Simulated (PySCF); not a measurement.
# From one method to the next for AlTe, part 2 of 3

PySCF 2.14.0; each run moves one setting of the base script, with the edits that it forces.

### Step 3. M06 (ROKS)

Edit 1 changes functional: none (Hartree–Fock) → m06; SCF type: ROHF → ROKS; step after the SCF: casci → analyze.

Contents of input.py:

```python
from pyscf import gto, dft

mol = gto.M(
    atom='Al 0 0 0; Te 0 0 2.515',
    basis='def2-svp',
    ecp={'Te': 'def2-svp'},
    charge=0,
    spin=1,
    verbose=4,
)
mf = dft.ROKS(mol, xc='m06')
mf.kernel()
mf.mulliken_pop()
mf.dip_moment()
print('orbital energies (hartree):', mf.mo_energy[..., max(0, mol.nelec[1]-3):mol.nelec[0]+3].round(4))
```

Command:

```console
$ python input.py
```

What it wrote:

```text
PySCF version 2.14.0

[INPUT] verbose = 4
[INPUT] num. atoms = 2
[INPUT] num. electrons = 37
[INPUT] charge = 0
[INPUT] spin (= nelec alpha-beta = 2S) = 1
[INPUT] symmetry False subgroup None
[INPUT] Mole.unit = angstrom
[INPUT] Symbol           X                Y                Z      unit          X                Y                Z       unit  Magmom
[INPUT]  1 Al     0.000000000000   0.000000000000   0.000000000000 AA    0.000000000000   0.000000000000   0.000000000000 Bohr   0.0
[INPUT]  2 Te     0.000000000000   0.000000000000   2.515000000000 AA    0.000000000000   0.000000000000   4.752661203281 Bohr   0.0

nuclear repulsion = 65.6474313348072
number of shells = 18
number of NR pGTOs = 97
number of NR cGTOs = 44
basis = def2-svp
ecp = {'Te': 'def2-svp'}

******** <class 'pyscf.dft.roks.ROKS'> ********
method = ROKS
initial guess = minao
damping factor = 0
level_shift factor = 0
DIIS = <class 'pyscf.scf.diis.CDIIS'>
diis_start_cycle = 1
diis_space = 8
diis_damp = 0
SCF conv_tol = 1e-09
SCF conv_tol_grad = None
SCF max_cycles = 50
direct_scf = True
direct_scf_tol = 1e-13
num. doubly occ = 18  num. singly occ = 1
XC library pyscf.dft.libxc version 7.0.0
    S. Lehtola, C. Steigemann, M. J.T. Oliveira, and M. A.L. Marques.,  SoftwareX 7, 1–5 (2018)
XC functionals = m06
    Y. Zhao and D. G. Truhlar.,  Theor. Chem. Acc. 120, 215 (2008)
    Y. Zhao and D. G. Truhlar.,  Theor. Chem. Acc. 120, 215 (2008)
radial grids:
    Treutler-Ahlrichs [JCP 102, 346 (1995); DOI:10.1063/1.469408] (M4) radial grids

becke partition: Becke, JCP 88, 2547 (1988); DOI:10.1063/1.454033
pruning grids: <function nwchem_prune>
grids dens level: 3
symmetrized grids: False
atomic radii adjust function: <function treutler_atomic_radii_adjust>
small_rho_cutoff = 0
Set gradient conv threshold to 3.16228e-05
tot grids = 41144
init E= -482.709900388302
  HOMO = -0.622481518283401  LUMO = -0.451588634488146  gap/eV = 4.65023
cycle= 1 E= -508.374409531778  delta_E= -25.7  |g|= 2.46  |ddm|= 5.88
  HOMO = -0.0429249010430368  LUMO = 0.048089658020217  gap/eV = 2.47663
cycle= 2 E= -503.08879508676  delta_E= 5.29  |g|= 3.38  |ddm|= 8.29

WARN: HOMO 0.281885744881112 >= LUMO -0.0720640916254851

cycle= 3 E= -509.016400469681  delta_E= -5.93  |g|= 0.946  |ddm|= 7.42
  HOMO = -0.189909421931963  LUMO = -0.0445746910881326  gap/eV = 3.95476
cycle= 4 E= -507.591778357334  delta_E= 1.42  |g|= 1.73  |ddm|= 3.34
  HOMO = -0.182630428055817  LUMO = -0.0837835038128825  gap/eV = 2.68976
cycle= 5 E= -510.129819482753  delta_E= -2.54  |g|= 0.652  |ddm|= 1.97
  HOMO = -0.197303620894473  LUMO = -0.0748908373078166  gap/eV = 3.33102
cycle= 6 E= -510.310432108992  delta_E= -0.181  |g|= 0.388  |ddm|= 0.426
  HOMO = -0.216343156110462  LUMO = -0.0580223254991562  gap/eV = 4.30813
cycle= 7 E= -510.404929957364  delta_E= -0.0945  |g|= 0.0763  |ddm|= 0.46
  HOMO = -0.21823879837972  LUMO = -0.0576463144664103  gap/eV = 4.36994
cycle= 8 E= -510.370186895327  delta_E= 0.0347  |g|= 0.227  |ddm|= 1.13
  HOMO = -0.215394706372112  LUMO = -0.0599819299712894  gap/eV = 4.22900
cycle= 9 E= -510.383629656331  delta_E= -0.0134  |g|= 0.19  |ddm|= 0.0907
  HOMO = -0.213279051439998  LUMO = -0.060887397424449  gap/eV = 4.14679
cycle= 10 E= -510.391068038658  delta_E= -0.00744  |g|= 0.167  |ddm|= 0.0526
  HOMO = -0.205081462842369  LUMO = -0.0617143123317479  gap/eV = 3.90122
cycle= 11 E= -510.408026849114  delta_E= -0.017  |g|= 0.0917  |ddm|= 0.157
  HOMO = -0.203162831563834  LUMO = -0.0663484285173421  gap/eV = 3.72291
cycle= 12 E= -510.414805165994  delta_E= -0.00678  |g|= 0.011  |ddm|= 0.151
  HOMO = -0.201257409220406  LUMO = -0.0668631513492004  gap/eV = 3.65705
cycle= 13 E= -510.414693513311  delta_E= 0.000112  |g|= 0.0154  |ddm|= 0.0383
  HOMO = -0.202085966052305  LUMO = -0.066204611948567  gap/eV = 3.69752
cycle= 14 E= -510.414876707722  delta_E= -0.000183  |g|= 0.00101  |ddm|= 0.0262
  HOMO = -0.202201516240137  LUMO = -0.0662588254670321  gap/eV = 3.69919
cycle= 15 E= -510.414877296731  delta_E= -5.89e-07  |g|= 0.000434  |ddm|= 0.0013
  HOMO = -0.202213110796073  LUMO = -0.0662348167616873  gap/eV = 3.70016
cycle= 16 E= -510.41487745377  delta_E= -1.57e-07  |g|= 5.36e-05  |ddm|= 0.000866
  HOMO = -0.202211385035454  LUMO = -0.0662322491998041  gap/eV = 3.70018
cycle= 17 E= -510.414877457016  delta_E= -3.25e-09  |g|= 9.47e-06  |ddm|= 0.000191
  HOMO = -0.202212051404408  LUMO = -0.0662333361675675  gap/eV = 3.70017
cycle= 18 E= -510.414877457113  delta_E= -9.66e-11  |g|= 1.43e-06  |ddm|= 2.3e-05
  HOMO = -0.202211989246545  LUMO = -0.066233127250171  gap/eV = 3.70017
Extra cycle  E= -510.414877457107  delta_E= 6.03e-12  |g|= 3.48e-06  |ddm|= 7.51e-06
converged SCF energy = -510.414877457107
 ** Mulliken pop  **
pop of  0 Al 1s           1.99964
pop of  0 Al 2s           1.98989
pop of  0 Al 3s           1.39541
pop of  0 Al 4s           0.25486
pop of  0 Al 2px          1.97086
pop of  0 Al 2py          1.97086
pop of  0 Al 2pz          1.97224
pop of  0 Al 3px          0.13507
pop of  0 Al 3py          0.13507
pop of  0 Al 3pz          0.26357
pop of  0 Al 4px          0.19727
pop of  0 Al 4py          0.19727
pop of  0 Al 4pz          0.17297
pop of  0 Al 3dxy        -0.00000
pop of  0 Al 3dyz         0.01700
pop of  0 Al 3dz^2        0.01741
pop of  0 Al 3dxz         0.01700
pop of  0 Al 3dx2-y2     -0.00000
pop of  1 Te 4s           1.76568
pop of  1 Te 5s           0.27491
pop of  1 Te 6s           1.32290
pop of  1 Te 7s           0.57654
pop of  1 Te 4px          0.95939
pop of  1 Te 4py          0.95939
pop of  1 Te 4pz          0.97344
pop of  1 Te 5px          1.05294
pop of  1 Te 5py          1.05294
pop of  1 Te 5pz          1.03384
pop of  1 Te 6px          0.74695
pop of  1 Te 6py          0.74695
pop of  1 Te 6pz          0.52418
pop of  1 Te 7px          0.91336
pop of  1 Te 7py          0.91336
pop of  1 Te 7pz          0.45001
pop of  1 Te 4dxy         1.96789
pop of  1 Te 4dyz         1.96666
pop of  1 Te 4dz^2        1.96537
pop of  1 Te 4dxz         1.96666
pop of  1 Te 4dx2-y2      1.96789
pop of  1 Te 5dxy         0.03211
pop of  1 Te 5dyz         0.04050
pop of  1 Te 5dz^2        0.04714
pop of  1 Te 5dxz         0.04050
pop of  1 Te 5dx2-y2      0.03211
 ** Mulliken atomic charges  **
charge of    0Al =      0.29361
charge of    1Te =     -0.29361
Dipole moment(X, Y, Z, Debye): -0.00000, -0.00000, -2.98695
orbital energies (hartree): [-0.3521 -0.2217 -0.2217 -0.2022 -0.0662 -0.0662  0.0197]
```

Run time: 7.2 s. Hardware: 1 thread, shared host.

This run: E(SCF) = -510.414877 Eh, μ = 2.99 D.

### Step 4. MP2 (UHF)

Edit 2 changes step after the SCF: casci → mp2; SCF type: ROHF → UHF; frozen orbitals: none → 9.

Contents of input.py:

```python
from pyscf import gto, scf, mp

mol = gto.M(
    atom='Al 0 0 0; Te 0 0 2.515',
    basis='def2-svp',
    ecp={'Te': 'def2-svp'},
    charge=0,
    spin=1,
    verbose=4,
)
mf = scf.UHF(mol)
mf.kernel()
mp.MP2(mf, frozen=9).kernel()
mf.dip_moment()
print('orbital energies (hartree):', [e[max(0, n-3):n+3].round(4) for e, n in zip(mf.mo_energy, mol.nelec)])
```

Command:

```console
$ python input.py
```

What it wrote:

```text
PySCF version 2.14.0

[INPUT] verbose = 4
[INPUT] num. atoms = 2
[INPUT] num. electrons = 37
[INPUT] charge = 0
[INPUT] spin (= nelec alpha-beta = 2S) = 1
[INPUT] symmetry False subgroup None
[INPUT] Mole.unit = angstrom
[INPUT] Symbol           X                Y                Z      unit          X                Y                Z       unit  Magmom
[INPUT]  1 Al     0.000000000000   0.000000000000   0.000000000000 AA    0.000000000000   0.000000000000   0.000000000000 Bohr   0.0
[INPUT]  2 Te     0.000000000000   0.000000000000   2.515000000000 AA    0.000000000000   0.000000000000   4.752661203281 Bohr   0.0

nuclear repulsion = 65.6474313348072
number of shells = 18
number of NR pGTOs = 97
number of NR cGTOs = 44
basis = def2-svp
ecp = {'Te': 'def2-svp'}

******** <class 'pyscf.scf.uhf.UHF'> ********
method = UHF
initial guess = minao
damping factor = 0
level_shift factor = 0
DIIS = <class 'pyscf.scf.diis.CDIIS'>
diis_start_cycle = 1
diis_space = 8
diis_damp = 0
SCF conv_tol = 1e-09
SCF conv_tol_grad = None
SCF max_cycles = 50
direct_scf = True
direct_scf_tol = 1e-13
number electrons alpha = 19  beta = 18
Set gradient conv threshold to 3.16228e-05
init E= -480.348253194337
[... the frontier-level lines of each cycle are left out ...]

cycle= 1 E= -507.49259442051  delta_E= -27.1  |g|= 1.48  |ddm|= 5.12
cycle= 2 E= -505.754746652313  delta_E= 1.74  |g|= 1.56  |ddm|= 4.66
cycle= 3 E= -508.544415574618  delta_E= -2.79  |g|= 0.466  |ddm|= 3.33
cycle= 4 E= -508.821640425032  delta_E= -0.277  |g|= 0.105  |ddm|= 1.09
cycle= 5 E= -508.837767289764  delta_E= -0.0161  |g|= 0.0435  |ddm|= 0.293
cycle= 6 E= -508.842134387456  delta_E= -0.00437  |g|= 0.02  |ddm|= 0.157
cycle= 7 E= -508.843695514898  delta_E= -0.00156  |g|= 0.00934  |ddm|= 0.112
cycle= 8 E= -508.844153321225  delta_E= -0.000458  |g|= 0.00606  |ddm|= 0.0535
cycle= 9 E= -508.844498813595  delta_E= -0.000345  |g|= 0.00423  |ddm|= 0.052
cycle= 10 E= -508.844741680727  delta_E= -0.000243  |g|= 0.00167  |ddm|= 0.0624
cycle= 11 E= -508.844772772637  delta_E= -3.11e-05  |g|= 0.000809  |ddm|= 0.0216
cycle= 12 E= -508.844778645996  delta_E= -5.87e-06  |g|= 0.000456  |ddm|= 0.00676
cycle= 13 E= -508.844780943837  delta_E= -2.3e-06  |g|= 0.00013  |ddm|= 0.00552
cycle= 14 E= -508.844781101201  delta_E= -1.57e-07  |g|= 3.56e-05  |ddm|= 0.00157
cycle= 15 E= -508.844781108549  delta_E= -7.35e-09  |g|= 1.19e-05  |ddm|= 0.000407
cycle= 16 E= -508.844781108883  delta_E= -3.34e-10  |g|= 5.67e-06  |ddm|= 8.61e-05
Extra cycle  E= -508.844781108953  delta_E= -7.01e-11  |g|= 3.4e-06  |ddm|= 1.76e-05
converged SCF energy = -508.844781108953  <S^2> = 0.79542896  2S+1 = 2.0449244

******** <class 'pyscf.mp.ump2.UMP2'> ********
nocc = (np.int64(10), np.int64(9)), nmo = (35, 35)
frozen orbitals 9
E(UMP2) = -508.993553669174  E_corr = -0.148772560220331
E(SCS-UMP2) = -508.986911177143  E_corr = -0.142130068189368
E_corr(same-spin) = -0.0419965431634949
E_corr(oppo-spin) = -0.106776017056836
Dipole moment(X, Y, Z, Debye): -0.00000,  0.00000, -4.13774
orbital energies (hartree): [array([-0.3452, -0.3028, -0.3028,  0.0175,  0.0175,  0.111 ]), array([-0.404 , -0.2929, -0.2929, -0.0441,  0.0312,  0.0312])]
```

Run time: 1.2 s. Hardware: 1 thread, shared host.

Result: E(SCF) = -508.844781 Eh (-0.1775 eV from the base), E(MP2) − E(SCF) = -0.14877 Eh, ⟨S²⟩ = 0.795, μ = 4.14 D (of the SCF density).

[end of part 2 of 3]
